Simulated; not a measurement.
# Ta2O5: where the electrons are

For Ta2O5 at its listed geometry, this session asks how the density differs from that of free atoms, which states sit where, where a hole goes, where an added electron goes, how the density follows a moved atom, how expansion changes the bonding charge and how the functional moves the density.

Computed with an electronic-structure code (DFT LDA, scalar-relativistic, plane waves, PAW, unless a step's input says otherwise).

**1. The starting structure**

The structure is tetragonal, space group I4/mmm (No. 139). Conventional cell: a = 5.303 Å, b = 5.303 Å, c = 9.587 Å, α = 90.00°, β = 90.00°, γ = 90.00°. Ta (site symmetry 4mm) has 5 O at 1.90 to 1.94 Å as nearest neighbours. O (site symmetry 4/mmm) has 2 Ta at 1.90 Å as nearest neighbours. O (site symmetry 2/m) has 2 Ta at 1.94 Å as nearest neighbours.

Coordinates:

```cif
data_structure
_symmetry_space_group_name_H-M 'P 1'
_symmetry_Int_Tables_number 1
_cell_length_a 5.3035
_cell_length_b 5.3035
_cell_length_c 6.0861
_cell_angle_alpha 115.830
_cell_angle_beta 115.830
_cell_angle_gamma 90.000
_cell_volume 134.83
loop_
_atom_site_label
_atom_site_type_symbol
_atom_site_fract_x
_atom_site_fract_y
_atom_site_fract_z
_atom_site_occupancy
Ta1 Ta 0.19809 0.19809 0.39618 1
Ta2 Ta 0.80191 0.80191 0.60382 1
O1 O 0.00000 0.00000 0.00000 1
O2 O 0.00000 0.50000 0.50000 1
O3 O 0.50000 0.00000 0.50000 1
O4 O 0.00000 0.00000 0.50000 1
O5 O 0.50000 0.50000 0.50000 1
```

The structure comes from the Materials Project (structure only).

**2. Ground state at the listed geometry**

Input file input.yaml:

```yaml
crystal:
  lattice:
    - [5.303452, 0.0, 0.0]
    - [0.0, 5.303452, 0.0]
    - [-2.651726, -2.651726, 4.793525]
  atoms:
    - { symbol: Ta, position: [0.198089, 0.198089, 0.396178] }
    - { symbol: Ta, position: [0.801911, 0.801911, 0.603822] }
    - { symbol: O, position: [0.0, 0.0, 0.0] }
    - { symbol: O, position: [0.0, 0.5, 0.5] }
    - { symbol: O, position: [0.5, 0.0, 0.5] }
    - { symbol: O, position: [0.0, 0.0, 0.5] }
    - { symbol: O, position: [0.5, 0.5, 0.5] }
basis:
  ecutwfc: 500
  fft_grid_basis: typed
kpoints:
  mp_grid: { grid: [6, 6, 6] }
hamiltonian:
  xc: lda
  pseudopotentials: { kind: paw }
scf:
  occupations: { method: gaussian, width: 0.05 }
output:
  forces: true
  stress: true
  eigenvalues: true
  bader: true
  write_density: true
  volumetric_format: npy
  elf: true
```

Started as:

```
$ dft run input.yaml --threads 2 --pin off --max-ram 4096MiB --backend cpu --events-out ev --progress --plain --runs-dir out
```

What it wrote (excerpt; [...] marks lines left out):

```text
Warning: RAYON_NUM_THREADS=2 ignored (pool sized by the plan → 2); use --threads N
[...]
Pseudopotentials: kind: paw
Pseudopotential: Ta, paw, valence charge 13, recommended cutoff 420 eV (normal), Ta.paw
Pseudopotential: O, paw, valence charge 6, recommended cutoff 420 eV (normal), O.paw
Functional definition: SPW92
[...]
Crystal: 7 atoms, lattice volume = 134.826 Å³
Basis set: ecut = 500 eV, 3417 PW (Γ)
Bands: 35, of which v1, the nominal top of the filled ones, is band 28 counted from 1 (27 counted from 0)
Symmetry: 16 space group operations
Space group: I4/mmm (ITA 139), of the structure as read, at distance tolerance 5.1e-5 Å
k-points: 30 of 216
[...]
  atom   4  O      0.00000000     0.00000000     0.00000000
  atom   5  O      0.00000000    -0.00000000     0.00000000
  atom   6  O      0.00000000    -0.00000000    -0.00000000
  atom   7  O      0.00000000    -0.00000000     0.00000000
[...]
--- Stress (GPa, compression-positive) ---
       -8.103271      -0.000000       0.000000
       -0.000000      -8.103271       0.000000
        0.000000       0.000000      -5.247045
  P = ⅓ Tr σ = -7.1512 GPa (-71.512 kbar)
--- Band table (eV; the first three rows and the last of 30) ---
[...]
--- Bader charges: 7 sites ---
  site symbol  charge [e]  shift [e]
     0     Ta      2.8539     0.0078
     1     Ta      2.8539     0.0078
     2      O     -1.1310     0.0039
     3      O     -1.1442     0.0029
     4      O     -1.1442     0.0029
     5      O     -1.1442     0.0029
     6      O     -1.1442     0.0029
  estimated error of the sums over rays = 4.7e-4 e
```

It took 31 s on 2 threads of Intel Xeon 6975P-C (Granite Rapids), shared host; peak memory 0.51 GiB.

**3. Density, ELF and deformation density**


Density in a lattice plane of the grid's cell (edges 5.30 and 9.59 Å, at 0.000 of the third edge), which holds Ta and O.

Values in e/Å³, 12 rows by 6 columns:
```
1.26 0.21 0.02 0.00 0.02 0.21
4.18 0.82 0.06 0.01 0.06 0.82
4.33 0.57 0.11 0.02 0.11 0.57
0.10 0.08 0.04 0.01 0.04 0.08
0.01 0.01 0.01 0.00 0.01 0.01
0.00 0.00 0.00 0.00 0.00 0.00
0.01 0.01 0.01 0.00 0.01 0.01
0.10 0.08 0.04 0.01 0.04 0.08
4.33 0.57 0.11 0.02 0.11 0.57
4.18 0.82 0.06 0.01 0.06 0.82
1.26 0.21 0.02 0.00 0.02 0.21
7.71 0.52 0.01 0.00 0.01 0.52
```
Columns run along the first of these edges and rows up along the second, over one cell in 6 and 12 even steps from the bottom left corner. Atoms in the plane (fractional): Ta at (0.00, 0.20), Ta at (0.00, 0.80), O at (0.00, 0.00).

ELF in the same plane.

Ten even steps from ' ' (0.00) to '@' (0.81):
```
@@@@%%==..          ..==%%@@
----..                  ..--
##@@++                  ++@@
  **##....          ....##**
@@@@--..              ..--@@
++::....              ..  ::
                            
                            
                            
                            
                            
                            
                            
++::  ..              ....::
@@@@--..              ..--@@
  **##....          ....##**
##@@++                  ++@@
----..                  ..--
@@@@%%==..          ..==%%@@
::%%@@**::          ::**@@%%
```
Columns run along the first of these edges and rows up along the second, over one cell in 14 and 20 even steps from the bottom left corner. Atoms in the plane (fractional): Ta at (0.00, 0.20), Ta at (0.00, 0.80), O at (0.00, 0.00).

Both are smooth fields of the valence electrons: close to the nuclei they are not physical.

Outside the cores ELF peaks at 0.83 in the shell around O, 0.6 Å from O.

The reference for the deformation density is the superposition of neutral spherical atoms (taken from a run stopped after its first cycle, not shown).

Deformation density: the crystal less neutral atoms. These are valence pseudo-densities (PAW): inside the atomic spheres they are not the true ones.

Deformation density in a lattice plane of the grid's cell (edges 5.30 and 5.30 Å, at 0.500 of the third edge), which holds O.

Values in 10⁻³ e/Å³, 12 rows by 12 columns:
```
 191.57  104.73   24.51   -9.20   24.51  104.73  191.57  243.57   51.07 -102.50   51.07  243.57
  78.53   24.51   -3.92  -12.62   -3.92   24.51   78.53   51.07 -110.33 -114.75 -110.33   51.07
 -13.34   -9.20  -12.62  -13.66  -12.62   -9.20  -13.34 -102.50 -114.75  171.39 -114.75 -102.50
  78.53   24.51   -3.92  -12.62   -3.92   24.51   78.53   51.07 -110.33 -114.75 -110.33   51.07
 191.57  104.73   24.51   -9.20   24.51  104.73  191.57  243.57   51.07 -102.50   51.07  243.57
  15.29  191.57   78.53  -13.34   78.53  191.57   15.29  191.57   78.53  -13.34   78.53  191.57
 191.57  243.57   51.07 -102.50   51.07  243.57  191.57  104.73   24.51   -9.20   24.51  104.73
  78.53   51.07 -110.33 -114.75 -110.33   51.07   78.53   24.51   -3.92  -12.62   -3.92   24.51
 -13.34 -102.50 -114.75  171.39 -114.75 -102.50  -13.34   -9.20  -12.62  -13.66  -12.62   -9.20
  78.53   51.07 -110.33 -114.75 -110.33   51.07   78.53   24.51   -3.92  -12.62   -3.92   24.51
 191.57  243.57   51.07 -102.50   51.07  243.57  191.57  104.73   24.51   -9.20   24.51  104.73
  15.29  191.57   78.53  -13.34   78.53  191.57   15.29  191.57   78.53  -13.34   78.53  191.57
```
Columns run along the first of these edges and rows up along the second, over one cell in 12 and 12 even steps from the bottom left corner. Atoms in the plane (fractional): O at (1.00, 0.50), O at (0.50, 1.00), O at (1.00, 1.00), O at (0.50, 0.50).

> Where does charge go when the atoms form this crystal?

O–Ta (1.90 Å): Δρ is +0.05 e/Å³ at the midpoint. O–Ta (1.94 Å): Δρ is +0.07 e/Å³ at the midpoint. Outside the cores the largest gain is 0.28 e/Å³, at the edge of the O core regions, and the largest loss 0.13 e/Å³, at the edge of the Ta core regions. In all about 0.33 e an atom is rearranged against the free atoms. Bader charges: Ta +2.85 and O −1.14 e.

**4. Densities by energy window**

The windows are set from the levels of the base run, in eV from its Fermi level.

Changes to input.yaml since step 2:

```diff
@@ -23,9 +23,28 @@
   occupations: { method: gaussian, width: 0.05 }
+  n_extra_bands: 7
 output:
   forces: true
-  stress: true
+  stress: false
   eigenvalues: true
-  bader: true
-  write_density: true
+  bader: false
+  write_density: false
   volumetric_format: npy
-  elf: true
+  band_densities:
+    - { e_range: [-1.38, -0.77] }
+    - { e_range: [0.77, 1.38] }
+    - { e_range: [-7.07, -4.96] }
+    - { e_range: [-4.96, -2.87] }
+    - { e_range: [-7.08, -0.75] }
+    - { e_range: [-18.6, -16.97] }
+    - { e_range: [-19.07, -18.85] }
+  dos:
+    e_range: [-30, 8]
+    de: 0.02
+    method: { smearing: { sigma: 0.03, scheme: gaussian } }
+    projected: { site_lists: { O: [O], Ta: [Ta] } }
+checkpoint:
+  read: start.run
+  write: ck
+  compress: false
+  write_wavefunctions: false
+  write_every: 100000
```

Started as:

```
$ dft run input.yaml --threads 2 --pin off --max-ram 4096MiB --backend cpu --events-out ev --progress --plain --runs-dir out
```

What it wrote (excerpt; [...] marks lines left out):

```text
Warning: RAYON_NUM_THREADS=2 ignored (pool sized by the plan → 2); use --threads N
scf.n_extra_bands = 7 over 28 filled bands (N_el = 56.0): the run solves 35 bands
[...]
Pseudopotentials: kind: paw
Pseudopotential: Ta, paw, valence charge 13, recommended cutoff 420 eV (normal), Ta.paw
Pseudopotential: O, paw, valence charge 6, recommended cutoff 420 eV (normal), O.paw
Functional definition: SPW92
[...]
Crystal: 7 atoms, lattice volume = 134.826 Å³
[...]
  e_range: [0.77, 1.38]                         0.759259             4.7e-4           0
  e_range: [-7.07, -4.96]                      12.092593             2.3e-6           0
  e_range: [-4.96, -2.87]                      11.388889             2.3e-6           0
  e_range: [-7.08, -0.75]                      30.000000             2.3e-6           0
  e_range: [-18.6, -16.97]                      8.000000             2.4e-6           0
  e_range: [-19.07, -18.85]                     2.000000             2.3e-6           0
```

Run time: 2.6 s. Hardware: 2 threads of Intel Xeon 6975P-C (Granite Rapids), shared host; peak memory 0.48 GiB.

```
window (eV from the valence-band maximum)                                        what it holds  electrons a cell         main Löwdin character
                      −18.29 to −18.07 eV  a separate group of bands (semicore or deep states)              2.00  O 2s (80 %) and Ta 6s (10 %)
                        −17.8 to −16.2 eV  a separate group of bands (semicore or deep states)              8.00  O 2s (85 %) and Ta 5d (10 %)
                           −6.3 to 0.0 eV                         the whole upper valence band             30.00  O 2p (80 %) and Ta 5d (15 %)
                          −6.3 to −4.2 eV            the lower third of the upper valence band             12.09  O 2p (70 %) and Ta 5d (25 %)
                          −4.2 to −2.1 eV           the middle third of the upper valence band             11.39  O 2p (85 %) and Ta 5d (15 %)
                           −0.6 to 0.0 eV                          the top of the valence band              0.72              O 2p (over 95 %)
                          +1.6 to +2.2 eV                    the bottom of the conduction band              0.76                  Ta 5d (90 %)
```

Density of the top of the valence band, scaled to one electron a cell, in a lattice plane of the grid's cell (edges 5.30 and 5.30 Å, at 0.500 of the third edge), which holds O.

Ten even steps from ' ' (0.00 1/Å³) to '@' (0.54 1/Å³):
```
**@@++..          ..++@@**                      
----::..          ..::----                      
                                                
                                                
                                                
                                                
                                                
----::..          ..::----                      
**@@++..          ..++@@**                      
++**==..          ..==**++**==..          ..==**
**                      **@@++..          ..++@@
--                      ----::..          ..::--
                                                
                                                
                                                
                                                
                                                
--                      ----::..          ..::--
**                      **@@++..          ..++@@
++**==..          ..==**++**==..          ..==**
```
Columns run along the first of these edges and rows up along the second, over one cell in 24 and 20 even steps from the bottom left corner. Atoms in the plane (fractional): O at (1.00, 0.50), O at (0.50, 1.00), O at (1.00, 1.00), O at (0.50, 0.50).

Projected on a minimal set of atomic orbitals (Löwdin), they are O 2p (over 95 %). In space (atomic cells sized by Bader volumes) the density divides as O over 95 % and Ta little. It nearly vanishes midway along O–Ta contacts. The states are tightly held on the atoms.

(Continued in part 2 of 3.)
